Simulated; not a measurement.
# CH3BOS: single points with varied inputs, part 2 of 2

Gaussian basis; the settings change from run to run. Earlier steps stand in the parts before.

### Step 7. r2SCAN0/6-31G*

Set apart from the defaults: D3(BJ) dispersion.

in.yaml reads:

```yaml
crystal:
  periodic: [false, false, false]
  atoms:
    - {symbol: S, position_ang: [-1.483565, 0.693844, -0.788339]}
    - {symbol: C, position_ang: [-0.375801, 0.120995, 0.455053]}
    - {symbol: B, position_ang: [1.012377, -0.429994, 0.222951]}
    - {symbol: O, position_ang: [0.057147, -1.332506, 0.388104]}
    - {symbol: H, position_ang: [-0.582120, 0.915039, -1.758974]}
    - {symbol: H, position_ang: [-0.738974, 0.365532, 1.447954]}
    - {symbol: H, position_ang: [2.172335, -0.400910, -0.012450]}
basis:
  gaussian: {orbitals: "6-31G*"}
hamiltonian: {xc: {name: r2SCAN0}, dispersion: d3bj}
output: {forces: true}
```

Command:

```console
> dft run in.yaml --threads 2 --pin off --events-out ev --progress --plain --max-ram 4352MiB
```

What it wrote:

```text
Warning: the engine holds no damping parameters fitted to this dispersion correction and functional, so the run takes those fitted to r2scan0 beside the three-body term, which d3bj leaves out (hamiltonian.dispersion, under Limitations)
Functional definition: r2SCAN0
  name "r2SCAN0"
  cite "Bursch, Neugebauer, Ehlert & Grimme, J. Chem. Phys. 156, 134105 (2022) doi:10.1063/5.0086040"
  cite "Furness, Kaplan, Ning, Perdew & Sun, J. Phys. Chem. Lett. 11, 8208 (2020) doi:10.1021/acs.jpclett.0c02405"
  cite "Furness, Kaplan, Ning, Perdew & Sun, J. Phys. Chem. Lett. 11, 9248 (2020) doi:10.1021/acs.jpclett.0c03077"
  parent r2scan
  parameter a = 0.25
  parameter k0 = 0.174
  parameter k1 = 0.065
  parameter a1 = 4.9479
  exchange = (1 - a)*r2scan_x(k0 = k0, k1 = k1, a1 = a1) + a*exact_x
  correlation = r2scan_c
675 factors; integrals over basis functions are off by at most 1.1e-3 eV
mean field evaluation 1: about -14636.9904 eV, gradient 3.6e1 eV
mean field evaluation 2: about -14632.3529 eV, gradient 6.1e1 eV
mean field evaluation 4: about -14639.5715 eV, gradient 2.9e0 eV
mean field evaluation 8: about -14639.8205 eV, gradient 2.0e-1 eV
mean field evaluation 16: about -14639.8206 eV, gradient 2.4e-5 eV
mean field -14639.82059027 eV, -538.0034834655 hartree, gradient 2.4e-5 eV, S^2 0.000000; 0 other end points of the search recorded, 0 dependent functions left out
the calculation of the forces begins
reference -14639.82059555 eV, -538.0034836595 hartree; 19, 19 occupied and 51, 51 virtual orbitals, 675 factors
Total energy: -14639.85963168 eV, -538.0049182109 hartree
Atom 0 at    -1.483565     0.693844    -0.788339 Å, force    -0.112770     0.056186    -0.197321 eV/Å
Atom 1 at    -0.375801     0.120995     0.455053 Å, force     0.111502     0.000913     0.211275 eV/Å
Atom 2 at     1.012377    -0.429994     0.222951 Å, force     0.086825    -0.063929     0.012451 eV/Å
Atom 3 at     0.057147    -1.332506     0.388104 Å, force    -0.007426     0.087911    -0.014221 eV/Å
Atom 4 at    -0.582120     0.915039    -1.758974 Å, force    -0.046625    -0.014335     0.044390 eV/Å
Atom 5 at    -0.738974     0.365532     1.447954 Å, force     0.004523    -0.055400    -0.057957 eV/Å
Atom 6 at     2.172335    -0.400910    -0.012450 Å, force    -0.036029    -0.011346     0.001383 eV/Å
Dipole moment:     0.322150     0.228764     0.006811 e Å
```

It took 2.4 s on 2 threads of Arm Neoverse V1, shared host.

Largest force 0.239 eV/Å, dipole 1.90 D.

### Step 8. wB97X/cc-pVDZ

Options: charge -1, multiplicity 2, coordinates scaled by 1.12.

in.yaml reads:

```yaml
crystal:
  periodic: [false, false, false]
  atoms:
    - {symbol: S, position_ang: [-1.661592, 0.777106, -0.882939]}
    - {symbol: C, position_ang: [-0.420897, 0.135514, 0.509660]}
    - {symbol: B, position_ang: [1.133862, -0.481594, 0.249705]}
    - {symbol: O, position_ang: [0.064005, -1.492407, 0.434677]}
    - {symbol: H, position_ang: [-0.651974, 1.024844, -1.970051]}
    - {symbol: H, position_ang: [-0.827651, 0.409395, 1.621708]}
    - {symbol: H, position_ang: [2.433016, -0.449019, -0.013944]}
basis:
  gaussian: {orbitals: cc-pVDZ}
total_charge: -1
magnetization: {spin_polarized: true, initial_magnetization: 1}
hamiltonian: {xc: {name: wB97X}}
output: {forces: true}
```

The command is unchanged.

What it wrote:

```text
Functional definition: wB97X
  name "wB97X"
  cite "Chai & Head-Gordon, J. Chem. Phys. 128, 084106 (2008) doi:10.1063/1.2834918"
  cite "Becke, J. Chem. Phys. 107, 8554 (1997) doi:10.1063/1.475007"
  parameter omega = 0.3/bohr
  parameter cx = 0.157706
  parameter cx1 = 0.726479
  parameter cx2 = 1.04760
  parameter cx3 = -5.70635
  parameter cx4 = 13.2794
  parameter css1 = -4.33879
  parameter css2 = 18.2308
  parameter css3 = -31.7430
  parameter css4 = 17.2901
  parameter cos1 = 2.37031
  parameter cos2 = -11.3995
  parameter cos3 = 6.58405
  parameter cos4 = -3.78132
  # The coefficients of nought are those of the uniform gas.
  exchange = spin_sum(e_x_unif_sr(omega)*poly(b97_u_x, 1 - cx, cx1, cx2, cx3, cx4)) + cx*exact_x_sr(omega)
      + exact_x_lr(omega)
  correlation = spin_sum(e_c_pw_same_spin*poly(b97_u_same, 1, css1, css2, css3, css4))
      + integral(e_c_pw_opposite_spin*poly(b97_u_opposite, 1, cos1, cos2, cos3, cos4))
715 factors; integrals over basis functions are off by at most 1.0e-3 eV
222 factors; integrals over basis functions are off by at most 1.1e-5 eV
mean field evaluation 1: about -14638.4453 eV, gradient 1.6e1 eV
mean field evaluation 2: about -14638.1707 eV, gradient 2.1e1 eV
mean field evaluation 4: about -14640.0093 eV, gradient 1.4e0 eV
mean field evaluation 8: about -14640.1801 eV, gradient 4.1e-1 eV
mean field evaluation 16: about -14640.2138 eV, gradient 1.9e-2 eV
mean field evaluation 32: about -14640.2139 eV, gradient 5.6e-5 eV
mean field -14640.21385682 eV, -538.0179357449 hartree, gradient 5.6e-5 eV, S^2 0.758084; 4 other end points of the search recorded, 0 dependent functions left out
the calculation of the forces begins
reference -14640.21383436 eV, -538.0179349195 hartree; 20, 19 occupied and 55, 56 virtual orbitals, 715 factors
Total energy: -14640.21383436 eV, -538.0179349195 hartree
Atom 0 at    -1.661592     0.777106    -0.882939 Å, force     2.545743    -0.222799    -0.541544 eV/Å
Atom 1 at    -0.420897     0.135514     0.509660 Å, force     2.758606    -2.039073     0.628278 eV/Å
Atom 2 at     1.133862    -0.481594     0.249705 Å, force    -1.518035     0.514861     0.252378 eV/Å
Atom 3 at     0.064005    -1.492407     0.434677 Å, force    -0.446935     3.011867    -0.006390 eV/Å
Atom 4 at    -0.651974     1.024844    -1.970051 Å, force    -1.701850    -0.552843     2.148647 eV/Å
Atom 5 at    -0.827651     0.409395     1.621708 Å, force     0.558023    -0.793487    -2.879812 eV/Å
Atom 6 at     2.433016    -0.449019    -0.013944 Å, force    -2.195551     0.081474     0.398443 eV/Å
Dipole moment:    -0.663025     0.465738    -0.214374 e Å
```

Wall time 9.5 s (2 threads of Arm Neoverse V1, shared host); peak memory 0.26 GiB.

Largest force 3.487 eV/Å, ⟨S²⟩ 0.758.

### Step 9. RPA/def2-TZVPP

Set apart from the defaults: atoms shaken by 0.15 Å.

in.yaml reads:

```yaml
crystal:
  periodic: [false, false, false]
  atoms:
    - {symbol: S, position_ang: [-1.494101, 0.616561, -0.820776]}
    - {symbol: C, position_ang: [-0.542487, 0.145714, 0.386513]}
    - {symbol: B, position_ang: [0.931606, -0.229909, 0.280725]}
    - {symbol: O, position_ang: [-0.065813, -1.479009, 0.134568]}
    - {symbol: H, position_ang: [-0.379684, 0.589364, -1.807918]}
    - {symbol: H, position_ang: [-0.636948, 0.003981, 1.493887]}
    - {symbol: H, position_ang: [2.335062, -0.382544, 0.008193]}
basis:
  gaussian: {orbitals: def2-TZVPP}
hamiltonian: {xc: {name: HF}}
correlation: {method: rpa}
```

Launched as before.

What it wrote:

```text
Functional definition: HF
  name "HF"
  cite "Fock, Z. Phys. 61, 126 (1930) doi:10.1007/BF01340294"
  parent pbe
  exchange = exact_x
  correlation = 0
1062 factors; integrals over basis functions are off by at most 1.1e-3 eV
mean field evaluation 1: about -14595.7401 eV, gradient 4.7e1 eV
mean field evaluation 2: about -14595.9991 eV, gradient 4.7e1 eV
mean field evaluation 4: about -14601.3880 eV, gradient 5.3e0 eV
mean field evaluation 8: about -14601.5481 eV, gradient 8.2e-1 eV
mean field evaluation 16: about -14601.5546 eV, gradient 1.6e-6 eV
mean field -14601.55462526 eV, -536.5972351893 hartree, gradient 1.9e-6 eV, S^2 0.000000; 0 other end points of the search recorded, 0 dependent functions left out
8 core orbitals not correlated: weight in the atoms' cores, before any rotation towards them, 1.000 or more for the frozen orbitals, at most 0.000 for the correlated occupied ones
reference -14601.55462526 eV, -536.5972351893 hartree; 11, 11 occupied and 158, 158 virtual orbitals, 1062 factors
Total energy: -14623.29765438 eV, -537.3962767712 hartree
```

Wall time 2.9 s (2 threads of Arm Neoverse V1, shared host); peak memory 0.3 GiB.

### Step 10. LC-wPBE/ANO-RCC-VTZP

Set apart from the defaults: a point charge of 1.00 e beside it.

in.yaml reads:

```yaml
crystal:
  periodic: [false, false, false]
  atoms:
    - {symbol: S, position_ang: [-1.483565, 0.693844, -0.788339]}
    - {symbol: C, position_ang: [-0.375801, 0.120995, 0.455053]}
    - {symbol: B, position_ang: [1.012377, -0.429994, 0.222951]}
    - {symbol: O, position_ang: [0.057147, -1.332506, 0.388104]}
    - {symbol: H, position_ang: [-0.582120, 0.915039, -1.758974]}
    - {symbol: H, position_ang: [-0.738974, 0.365532, 1.447954]}
    - {symbol: H, position_ang: [2.172335, -0.400910, -0.012450]}
basis:
  gaussian: {orbitals: ANO-RCC-VTZP, point_charges: [{charge: 1.00, position_ang: [5.442, 0.218, -0.783]}]}
hamiltonian: {xc: {name: LC-wPBE}}
```

The command is unchanged.

What it wrote:

```text
Functional definition: LC-wPBE
  name "LC-wPBE"
  cite "Vydrov & Scuseria, J. Chem. Phys. 125, 234109 (2006) doi:10.1063/1.2409292"
  cite "Heyd & Scuseria, J. Chem. Phys. 120, 7274 (2004) doi:10.1063/1.1668634"
  cite "Ernzerhof & Perdew, J. Chem. Phys. 109, 3313 (1998) doi:10.1063/1.476928"
  cite "Perdew, Burke & Ernzerhof, Phys. Rev. Lett. 77, 3865 (1996) doi:10.1103/PhysRevLett.77.3865"
  parent pbe
  parameter omega = 0.4/bohr
  exchange = pbe_x_sr(omega) + exact_x_lr(omega)
  correlation = pbe_c
1200 factors; their error is unknown
409 factors; integrals over basis functions are off by at most 7.6e-5 eV
mean field evaluation 1: about -14668.6876 eV, gradient 4.3e1 eV
mean field evaluation 2: about -14666.7695 eV, gradient 5.8e1 eV
mean field evaluation 4: about -14672.2764 eV, gradient 2.4e0 eV
mean field evaluation 8: about -14672.2912 eV, gradient 4.1e-2 eV
mean field evaluation 16: about -14672.2420 eV, gradient 5.3e-5 eV
mean field -14672.24203833 eV, -539.1949497059 hartree, gradient 1.7e-5 eV, S^2 0.000000; 0 other end points of the search recorded, 0 dependent functions left out
reference -14672.24203834 eV, -539.1949497063 hartree; 19, 19 occupied and 147, 147 virtual orbitals, 1200 factors
Total energy: -14672.24203834 eV, -539.1949497063 hartree
Relativity: scalar
```

It took 5.5 s on 2 threads of Arm Neoverse V1, shared host; peak memory 0.3 GiB.

### Step 11. The runs in one table

```csv
level,charge,multiplicity,geometry,functions,energy (eV),time
LC-wPBE/pcseg-2,1,2,relaxed,166,-14630.595,7.5 s
wB97X/aug-pcseg-2,1,2,shaken,257,-14635.107,55 s
B97M-V/def2-SVP,0,1,shaken,75,-14632.663,5.5 s
B97/6-31G*,0,1,shaken,70,-14636.580,4.9 s
B3LYP5/ANO-RCC-VTZP,-1,2,relaxed,166,-14673.994,24 s
r2SCAN0/6-31G*,0,1,relaxed,70,-14639.860,2.4 s
wB97X/cc-pVDZ,-1,2,scaled,75,-14640.214,9.5 s
RPA/def2-TZVPP,0,1,shaken,177,-14623.298,2.9 s
LC-wPBE/ANO-RCC-VTZP,0,1,"relaxed, point charge",166,-14672.242,5.5 s
```

### Step 12. Results

What follows sums up all 2 parts.

| quantity | value |
| --- | --- |
| runs | 9 |
| quickest | r2SCAN0/6-31G*, 2.4 s |
| slowest | wB97X/aug-pcseg-2, 55 s |

**Reading.** The runs differ in state or geometry as well as level, so their energies can't be set against each other. wB97X/aug-pcseg-2 took 23 times as long as r2SCAN0/6-31G*. The jobs differ in tasks and options as well as level. 
